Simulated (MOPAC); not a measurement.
# C10H8O (2-naphthol) at PM3, part 2 of 2

MOPAC 23.2.5. The steps go on from the part before.

### Step 3. The doublet cation: a geometry optimisation at PM3

Contents of mol.mop:

```
PM3 GNORM=0.05 CYCLES=300 UHF DOUBLET CHARGE=1 DISP THREADS=1 AUX(PRECISION=6)
C10H8O

O      3.478022 +1     0.418684 +1     0.874068 +1
C      2.231165 +1     0.289604 +1     0.322064 +1
C      2.014761 +1     0.385184 +1    -1.082816 +1
C      0.748468 +1     0.248612 +1    -1.580053 +1
C     -0.350169 +1     0.012912 +1    -0.710389 +1
C     -1.670624 +1    -0.130382 +1    -1.215511 +1
C     -2.715462 +1    -0.357036 +1    -0.361665 +1
C     -2.492652 +1    -0.451205 +1     1.032386 +1
C     -1.231201 +1    -0.316888 +1     1.544525 +1
C     -0.127050 +1    -0.080589 +1     0.679498 +1
C      1.186903 +1     0.061288 +1     1.193837 +1
H      4.093639 +1     0.570558 +1     0.168022 +1
H      2.860396 +1     0.567006 +1    -1.756455 +1
H      0.563603 +1     0.319255 +1    -2.658180 +1
H     -1.834575 +1    -0.056120 +1    -2.296457 +1
H     -3.734561 +1    -0.468072 +1    -0.745996 +1
H     -3.345105 +1    -0.633211 +1     1.695098 +1
H     -1.051200 +1    -0.388601 +1     2.623114 +1
H      1.355318 +1    -0.012075 +1     2.274814 +1
```

Command:

```bash
mopac mol.mop
```

mol.out:

```text
MOPAC v23.2.5
PM3 CALCULATION RESULTS

 *  PM3        - The PM3 Hamiltonian to be used
 *  DOUBLET    - SPIN STATE DEFINED AS A DOUBLET
 *  UHF        - UNRESTRICTED HARTREE-FOCK CALCULATION
 *
 *
 *
 *                 CHARGE ON SYSTEM = +1
 *
 *
 *
 *  THREADS=1  - MULTI-THREADING NOT USED
 *  CYCLES=    - DO A MAXIMUM OF 300 STEPS
 *  GNORM      - EXIT WHEN GRADIENT NORM DROPS BELOW 0.050
 *  AUX        - OUTPUT AUXILIARY INFORMATION
 *  DISP       - PRINT DISPERSION AND HYDROGEN BOND ENERGIES
PM3 GNORM=0.05 CYCLES=300 UHF DOUBLET CHARGE=1 DISP THREADS=1 AUX(PRECISION=6)
 C10H8O

   ATOM   CHEMICAL          X               Y               Z
  NUMBER   SYMBOL      (ANGSTROMS)     (ANGSTROMS)     (ANGSTROMS)

     1       O          3.47802200  *   0.41868400  *   0.87406800  *
     2       C          2.23116500  *   0.28960400  *   0.32206400  *
     3       C          2.01476100  *   0.38518400  *  -1.08281600  *
     4       C          0.74846800  *   0.24861200  *  -1.58005300  *
     5       C         -0.35016900  *   0.01291200  *  -0.71038900  *
     6       C         -1.67062400  *  -0.13038200  *  -1.21551100  *
     7       C         -2.71546200  *  -0.35703600  *  -0.36166500  *
     8       C         -2.49265200  *  -0.45120500  *   1.03238600  *
     9       C         -1.23120100  *  -0.31688800  *   1.54452500  *
    10       C         -0.12705000  *  -0.08058900  *   0.67949800  *
    11       C          1.18690300  *   0.06128800  *   1.19383700  *
    12       H          4.09363900  *   0.57055800  *   0.16802200  *
    13       H          2.86039600  *   0.56700600  *  -1.75645500  *
    14       H          0.56360300  *   0.31925500  *  -2.65818000  *
    15       H         -1.83457500  *  -0.05612000  *  -2.29645700  *
    16       H         -3.73456100  *  -0.46807200  *  -0.74599600  *
    17       H         -3.34510500  *  -0.63321100  *   1.69509800  *
    18       H         -1.05120000  *  -0.38860100  *   2.62311400  *
    19       H          1.35531800  *  -0.01207500  *   2.27481400  *

          CARTESIAN COORDINATES

    NO.       ATOM           X           Y           Z

     1         O          3.4780      0.4187      0.8741
     2         C          2.2312      0.2896      0.3221
     3         C          2.0148      0.3852     -1.0828
     4         C          0.7485      0.2486     -1.5801
     5         C         -0.3502      0.0129     -0.7104
     6         C         -1.6706     -0.1304     -1.2155
     7         C         -2.7155     -0.3570     -0.3617
     8         C         -2.4927     -0.4512      1.0324
     9         C         -1.2312     -0.3169      1.5445
    10         C         -0.1270     -0.0806      0.6795
    11         C          1.1869      0.0613      1.1938
    12         H          4.0936      0.5706      0.1680
    13         H          2.8604      0.5670     -1.7565
    14         H          0.5636      0.3193     -2.6582
    15         H         -1.8346     -0.0561     -2.2965
    16         H         -3.7346     -0.4681     -0.7460
    17         H         -3.3451     -0.6332      1.6951
    18         H         -1.0512     -0.3886      2.6231
    19         H          1.3553     -0.0121      2.2748

           Empirical Formula: C10 H8 O  =    19 atoms

      MOLECULAR POINT GROUP   :   Cs

 DOUBLET STATE CALCULATION

          UHF CALCULATION, NO. OF ALPHA ELECTRONS =   27
                           NO. OF BETA  ELECTRONS =   26

          Geometry optimization using EF

          DIAGONAL MATRIX USED AS START HESSIAN

 CYCLE:     1 TIME:   0.023 TIME LEFT:  2.00D  GRAD.:   161.720 HEAT:  186.1266
 CYCLE:     2 TIME:   0.016 TIME LEFT:  2.00D  GRAD.:   124.263 HEAT:  184.2221
 CYCLE:     3 TIME:   0.016 TIME LEFT:  2.00D  GRAD.:    63.658 HEAT:  182.0626
 CYCLE:     4 TIME:   0.023 TIME LEFT:  2.00D  GRAD.:    37.764 HEAT:  181.3725
 CYCLE:     5 TIME:   0.008 TIME LEFT:  2.00D  GRAD.:    22.034 HEAT:  181.1438
 CYCLE:     6 TIME:   0.008 TIME LEFT:  2.00D  GRAD.:    13.547 HEAT:  181.0501
 CYCLE:     7 TIME:   0.008 TIME LEFT:  2.00D  GRAD.:    13.030 HEAT:  181.0032
 CYCLE:     8 TIME:   0.008 TIME LEFT:  2.00D  GRAD.:    18.577 HEAT:  180.9992
 CYCLE:     9 TIME:   0.000 TIME LEFT:  2.00D  GRAD.:    18.502 HEAT:  180.9692
 CYCLE:    10 TIME:   0.016 TIME LEFT:  2.00D  GRAD.:     6.864 HEAT:  180.9040
 CYCLE:    11 TIME:   0.008 TIME LEFT:  2.00D  GRAD.:     6.875 HEAT:  180.8999
 CYCLE:    12 TIME:   0.008 TIME LEFT:  2.00D  GRAD.:     7.493 HEAT:  180.8948
 CYCLE:    13 TIME:   0.000 TIME LEFT:  2.00D  GRAD.:     7.030 HEAT:  180.8904
 CYCLE:    14 TIME:   0.008 TIME LEFT:  2.00D  GRAD.:     6.979 HEAT:  180.8888
 CYCLE:    15 TIME:   0.008 TIME LEFT:  2.00D  GRAD.:     2.455 HEAT:  180.8791
 CYCLE:    16 TIME:   0.008 TIME LEFT:  2.00D  GRAD.:     7.413 HEAT:  180.8882
 CYCLE:    17 TIME:   0.008 TIME LEFT:  2.00D  GRAD.:     5.115 HEAT:  180.8814
 CYCLE:    18 TIME:   0.008 TIME LEFT:  2.00D  GRAD.:     3.376 HEAT:  180.8784
 CYCLE:    19 TIME:   0.008 TIME LEFT:  2.00D  GRAD.:     3.180 HEAT:  180.8785
 CYCLE:    20 TIME:   0.000 TIME LEFT:  2.00D  GRAD.:     6.962 HEAT:  180.8859
 CYCLE:    21 TIME:   0.008 TIME LEFT:  2.00D  GRAD.:     3.639 HEAT:  180.8787
 CYCLE:    22 TIME:   0.008 TIME LEFT:  2.00D  GRAD.:     4.346 HEAT:  180.8797
 CYCLE:    23 TIME:   0.008 TIME LEFT:  2.00D  GRAD.:     3.719 HEAT:  180.8798
 CYCLE:    24 TIME:   0.008 TIME LEFT:  2.00D  GRAD.:     2.982 HEAT:  180.8777
 CYCLE:    25 TIME:   0.000 TIME LEFT:  2.00D  GRAD.:     1.624 HEAT:  180.8760
 CYCLE:    26 TIME:   0.008 TIME LEFT:  2.00D  GRAD.:     1.855 HEAT:  180.8764
 CYCLE:    27 TIME:   0.008 TIME LEFT:  2.00D  GRAD.:     0.577 HEAT:  180.8755
 CYCLE:    28 TIME:   0.008 TIME LEFT:  2.00D  GRAD.:     0.957 HEAT:  180.8756
 CYCLE:    29 TIME:   0.000 TIME LEFT:  2.00D  GRAD.:     0.219 HEAT:  180.8754
 CYCLE:    30 TIME:   0.008 TIME LEFT:  2.00D  GRAD.:     0.206 HEAT:  180.8754
 CYCLE:    31 TIME:   0.008 TIME LEFT:  2.00D  GRAD.:     0.199 HEAT:  180.8753
 CYCLE:    32 TIME:   0.000 TIME LEFT:  2.00D  GRAD.:     0.134 HEAT:  180.8753
 CYCLE:    33 TIME:   0.008 TIME LEFT:  2.00D  GRAD.:     0.203 HEAT:  180.8753
 CYCLE:    34 TIME:   0.008 TIME LEFT:  2.00D  GRAD.:     0.044 HEAT:  180.8752

     GRADIENT =  0.04363 IS LESS THAN CUTOFF =  0.05000

 -------------------------------------------------------------------------------
 PM3 GNORM=0.05 CYCLES=300 UHF DOUBLET CHARGE=1 DISP THREADS=1 AUX(PRECISION=6)
 C10H8O

     GEOMETRY OPTIMISED USING EIGENVECTOR FOLLOWING (EF).
     SCF FIELD WAS ACHIEVED

                              PM3 CALCULATION

          FINAL HEAT OF FORMATION =        180.87525 KCAL/MOL =     756.78203 KJ/MOL

          TOTAL ENERGY            =     -36738.84131 KCAL/MOL = ELECTRONIC ENERGY + CORE-CORE REPULSION
          ENERGY OF ATOMS         =      36919.71656 KCAL/MOL
                              SUM =        180.87525 KCAL/MOL
          DISPERSION ENERGY       =          0.00000 KCAL/MOL
                              SUM =        180.87525 KCAL/MOL = FINAL HEAT OF FORMATION

          TOTAL ENERGY            =      -1593.14694 EV
          ELECTRONIC ENERGY       =      -8051.79271 EV
          CORE-CORE REPULSION     =       6458.64577 EV
          COSMO AREA              =        175.39 SQUARE ANGSTROMS
          COSMO VOLUME            =        176.05 CUBIC ANGSTROMS

          GRADIENT NORM           =          0.04363          =       0.01001 PER ATOM
          IONIZATION POTENTIAL    =         13.701357 EV
          ALPHA SOMO LUMO (EV)    =        -13.701 -5.849
          BETA  SOMO LUMO (EV)    =        -14.093 -7.423
          NO. OF ALPHA ELECTRONS  =         27
          NO. OF BETA  ELECTRONS  =         26
          MOLECULAR WEIGHT        =        144.1726         POINT GROUP:  Cs

          MOLECULAR DIMENSIONS (Angstroms)

            Atom       Atom       Distance
            H    16    H    12     7.98593
            H    18    H    14     5.51273
            H    13    H    16     0.00169

          SCF CALCULATIONS        =         45

          WALL-CLOCK TIME         =      0.289 SECONDS
          COMPUTATION TIME        =      0.281 SECONDS

   ATOM   CHEMICAL          X               Y               Z
  NUMBER   SYMBOL      (ANGSTROMS)     (ANGSTROMS)     (ANGSTROMS)

     1       O          3.44303185  *   0.41487969  *   0.86355341  *
     2       C          2.25321041  *   0.29491827  *   0.29867377  *
     3       C          2.02968548  *   0.38892308  *  -1.10325416  *
     4       C          0.76136533  *   0.25164204  *  -1.59514992  *
     5       C         -0.35320201  *   0.01300812  *  -0.71575870  *
     6       C         -1.64324292  *  -0.12616281  *  -1.21632870  *
     7       C         -2.72070379  *  -0.35920821  *  -0.34431710  *
     8       C         -2.51009196  *  -0.45388735  *   1.03341081  *
     9       C         -1.23213674  *  -0.31873087  *   1.56224636  *
    10       C         -0.12372882  *  -0.08170164  *   0.69630359  *
    11       C          1.16509617  *   0.05685947  *   1.20779542  *
    12       H          4.12412228  *   0.57148881  *   0.21463725  *
    13       H          2.87262282  *   0.57094120  *  -1.78650554  *
    14       H          0.57273219  *   0.32183249  *  -2.67649875  *
    15       H         -1.82697009  *  -0.05457450  *  -2.29786615  *
    16       H         -3.73465905  *  -0.46723183  *  -0.75269891  *
    17       H         -3.36138562  *  -0.63640725  *   1.70310935  *
    18       H         -1.06494294  *  -0.39274623  *   2.64525170  *
    19       H          1.35455009  *  -0.01376655  *   2.29039836  *

                             CARTESIAN COORDINATES

   1    O        3.443031846     0.414879694     0.863553408
   2    C        2.253210414     0.294918274     0.298673771
   3    C        2.029685479     0.388923078    -1.103254165
   4    C        0.761365329     0.251642045    -1.595149919
   5    C       -0.353202012     0.013008124    -0.715758701
   6    C       -1.643242918    -0.126162815    -1.216328699
   7    C       -2.720703790    -0.359208213    -0.344317101
   8    C       -2.510091961    -0.453887347     1.033410808
   9    C       -1.232136738    -0.318730869     1.562246356
  10    C       -0.123728815    -0.081701636     0.696303587
  11    C        1.165096167     0.056859474     1.207795421
  12    H        4.124122280     0.571488806     0.214637251
  13    H        2.872622818     0.570941202    -1.786505536
  14    H        0.572732190     0.321832489    -2.676498753
  15    H       -1.826970092    -0.054574497    -2.297866154
  16    H       -3.734659045    -0.467231828    -0.752698910
  17    H       -3.361385618    -0.636407250     1.703109351
  18    H       -1.064942939    -0.392746231     2.645251701
  19    H        1.354550087    -0.013766551     2.290398365

           Empirical Formula: C10 H8 O  =    19 atoms

      MOLECULAR POINT GROUP   :   Cs

          ALPHA EIGENVALUES
 -46.37421 -43.59271 -39.14642 -36.34482 -32.90365 -31.72241 -27.16789 -26.84303
 -26.10805 -23.99097 -22.70739 -22.33529 -20.96875 -20.37504 -20.25069 -19.90242
 -19.61991 -19.10673 -18.99233 -18.39888 -17.81985 -17.16421 -16.74646 -16.25987
 -15.73905 -14.01695 -13.70136  -5.84858  -4.54221  -3.91568  -2.95781  -2.82318
  -1.89735  -1.84164  -1.69090  -1.43719  -1.26287  -1.13096  -1.01360  -0.65974
  -0.46799  -0.37869  -0.30495   0.08805   0.15039   0.38604   0.47869   0.82904
   0.89526   1.12070   1.62653   1.67275

           BETA EIGENVALUES
 -46.20757 -43.50522 -39.00747 -36.09225 -32.97199 -31.23665 -27.09099 -26.67977
 -26.00618 -23.93958 -22.59885 -22.21654 -20.93590 -20.18865 -19.80005 -19.79381
 -19.52959 -19.05596 -18.93445 -17.96799 -17.77465 -17.09853 -16.70911 -15.76840
 -14.83042 -14.09332  -7.42250  -4.65667  -4.32638  -3.30454  -2.60374  -2.59493
  -1.82799  -1.74939  -1.46428  -1.34941  -1.16383  -1.02030  -0.97483  -0.55779
  -0.38099  -0.28068  -0.26286   0.13231   0.20806   0.46263   0.55288   0.91056
   0.94431   1.18150   1.67227   1.72603

              NET ATOMIC CHARGES AND DIPOLE CONTRIBUTIONS

  ATOM NO.   TYPE          CHARGE      No. of ELECS.   s-Pop       p-Pop
    1          O          -0.128224        6.1282     1.77448     4.35374
    2          C           0.271427        3.7286     1.18223     2.54635
    3          C          -0.258430        4.2584     1.19268     3.06575
    4          C           0.129132        3.8709     1.18527     2.68560
    5          C          -0.098704        4.0987     1.17278     2.92593
    6          C           0.013783        3.9862     1.18772     2.79850
    7          C          -0.012899        4.0129     1.19368     2.81922
    8          C          -0.077669        4.0777     1.18903     2.88864
    9          C          -0.000297        4.0003     1.19055     2.80974
   10          C          -0.051535        4.0515     1.16541     2.88613
   11          C          -0.011953        4.0120     1.19373     2.81822
   12          H           0.248968        0.7510     0.75103
   13          H           0.153718        0.8463     0.84628
   14          H           0.130681        0.8693     0.86932
   15          H           0.131072        0.8689     0.86893
   16          H           0.135547        0.8645     0.86445
   17          H           0.139637        0.8604     0.86036
   18          H           0.131872        0.8681     0.86813
   19          H           0.153875        0.8461     0.84612
 DIPOLE           X         Y         Z       TOTAL
 POINT-CHG.     0.952     0.195    -0.648     1.168
 HYBRID         0.526     0.126    -0.556     0.776
 SUM            1.478     0.321    -1.204     1.933

          ATOMIC ORBITAL ELECTRON POPULATIONS

     Atom    s        px        py        pz
    1  O   1.77448   1.16043   1.75402   1.43929
    2  C   1.18223   0.86534   0.76310   0.91791
    3  C   1.19268   1.01094   1.11334   0.94148
    4  C   1.18527   0.90742   0.79338   0.98480
    5  C   1.17278   0.96060   1.02936   0.93596
    6  C   1.18772   0.91804   0.88247   0.99798
    7  C   1.19368   0.98676   0.89066   0.94179
    8  C   1.18903   0.97450   0.95367   0.96047
    9  C   1.19055   0.92216   0.90250   0.98508
   10  C   1.16541   0.94744   1.00188   0.93681
   11  C   1.19373   0.91217   0.90823   0.99782
   12  H   0.75103
   13  H   0.84628
   14  H   0.86932
   15  H   0.86893
   16  H   0.86445
   17  H   0.86036
   18  H   0.86813
   19  H   0.84612

                    (SZ)    =    0.500000
                    (S**2)  =    0.947399

          ATOMIC ORBITAL SPIN POPULATIONS

    Atom   Total    s     px     py     pz
         Atomic
    1  O  0.1023  0.000  0.000  0.100  0.002
    2  C  0.1704  0.005  0.001  0.160  0.005
    3  C -0.1061 -0.008 -0.012 -0.073 -0.014
    4  C  0.1579  0.008  0.008  0.133  0.008
    5  C  0.1649  0.011  0.011  0.127  0.016
    6  C -0.1464 -0.012 -0.021 -0.096 -0.017
    7  C  0.4060  0.027  0.034  0.311  0.035
    8  C -0.3652 -0.026 -0.041 -0.262 -0.036
    9  C  0.5104  0.033  0.045  0.392  0.040
   10  C -0.2749 -0.025 -0.039 -0.184 -0.028
   11  C  0.4505  0.027  0.031  0.364  0.029
   12  H -0.0039 -0.004
   13  H  0.0060  0.006
   14  H -0.0113 -0.011
   15  H  0.0095  0.010
   16  H -0.0283 -0.028
   17  H  0.0243  0.024
   18  H -0.0350 -0.035
   19  H -0.0310 -0.031

 *                    *
 * JOB ENDED NORMALLY *
 *                    *

 TOTAL JOB TIME:             0.29 SECONDS

 == MOPAC DONE ==
```

Wall time 0.3 s (1 thread of Arm Neoverse V1, shared host).

Steps, from the record of the run:

```
step  energy from the first frame kept (eV)  largest force (eV/Å)
   0                                 0.0000                3.9433
   2                                -0.1762                1.5065
   4                                -0.2161                0.3600
   6                                -0.2222                0.2906
   8                                -0.2236                0.3411
  10                                -0.2267                0.1610
  12                                -0.2271                0.1534
  14                                -0.2276                0.0432
  16                                -0.2275                0.0991
  18                                -0.2276                0.0617
  20                                -0.2276                0.0694
  22                                -0.2275                0.0666
  24                                -0.2277                0.0380
  26                                -0.2277                0.0103
  28                                -0.2277                0.0045
  30                                -0.2277                0.0036
  32                                -0.2277                0.0052
  33                                -0.2277                0.0008
```

After the run. Some bond lengths: O1–C2 1.323 Å, C2–C3 1.423 Å, C3–C4 1.367 Å, C4–C5 1.440 Å, C5–C6 1.391 Å, C6–C7 1.406 Å, C7–C8 1.397 Å, C8–C9 1.390 Å, C5–C10 1.434 Å, C9–C10 1.426 Å, C2–C11 1.438 Å, C10–C11 1.394 Å, O1–H12 0.954 Å, C3–H13 1.100 Å, C4–H14 1.100 Å, C6–H15 1.099 Å. Some angles: O1–C2–C3 123.8°, O1–C2–C11 115.2°, C3–C2–C11 121.0°, C2–C3–C4 119.6°, C3–C4–C5 121.0°, C4–C5–C6 121.0°, C4–C5–C10 119.3°, C6–C5–C10 119.8°, C5–C6–C7 120.3°, C6–C7–C8 120.5°.

### Step 4. Outcome

What follows sums up all 2 parts.

Level: PM3.

| quantity | value |
| --- | --- |
| run 1, PM3: total energy at the end | -58.84226 Eh |
| run 1, PM3: dipole moment | 1.37 D |
| run 1, PM3: HOMO energy | -8.65 eV |
| run 1, PM3: LUMO energy | -0.44 eV |
| run 1, PM3: HOMO–LUMO gap | 8.21 eV |
| run 1, PM3: heat of formation | -4.4 kcal/mol |
| doublet cation: total energy at the end | -58.54707 Eh |
| doublet cation: HOMO energy (over α and β) | -13.70 eV |
| doublet cation: LUMO energy (over α and β) | -7.42 eV |
| doublet cation: heat of formation | 180.9 kcal/mol |
| doublet cation: ⟨S²⟩ | 0.947 |
| adiabatic ionisation energy (to the doublet cation, no zero-point term) | 8.033 eV |

The adiabatic ionisation energy (to the doublet cation, no zero-point term) is 8.03 eV (775 kJ/mol). The optimisation (run 1, PM3) took 51 steps and changed the energy by -0.239 eV. The measured heat of formation at 298 K is -7.1 kcal/mol (CRC Handbook of Chemistry and Physics); the method is off by +2.8 kcal/mol. ⟨S²⟩ (doublet cation) is 0.95 where a pure doublet has 0.75: the reference is spin-contaminated. The optimisation (doublet cation) took 33 steps and changed the energy by -0.228 eV.
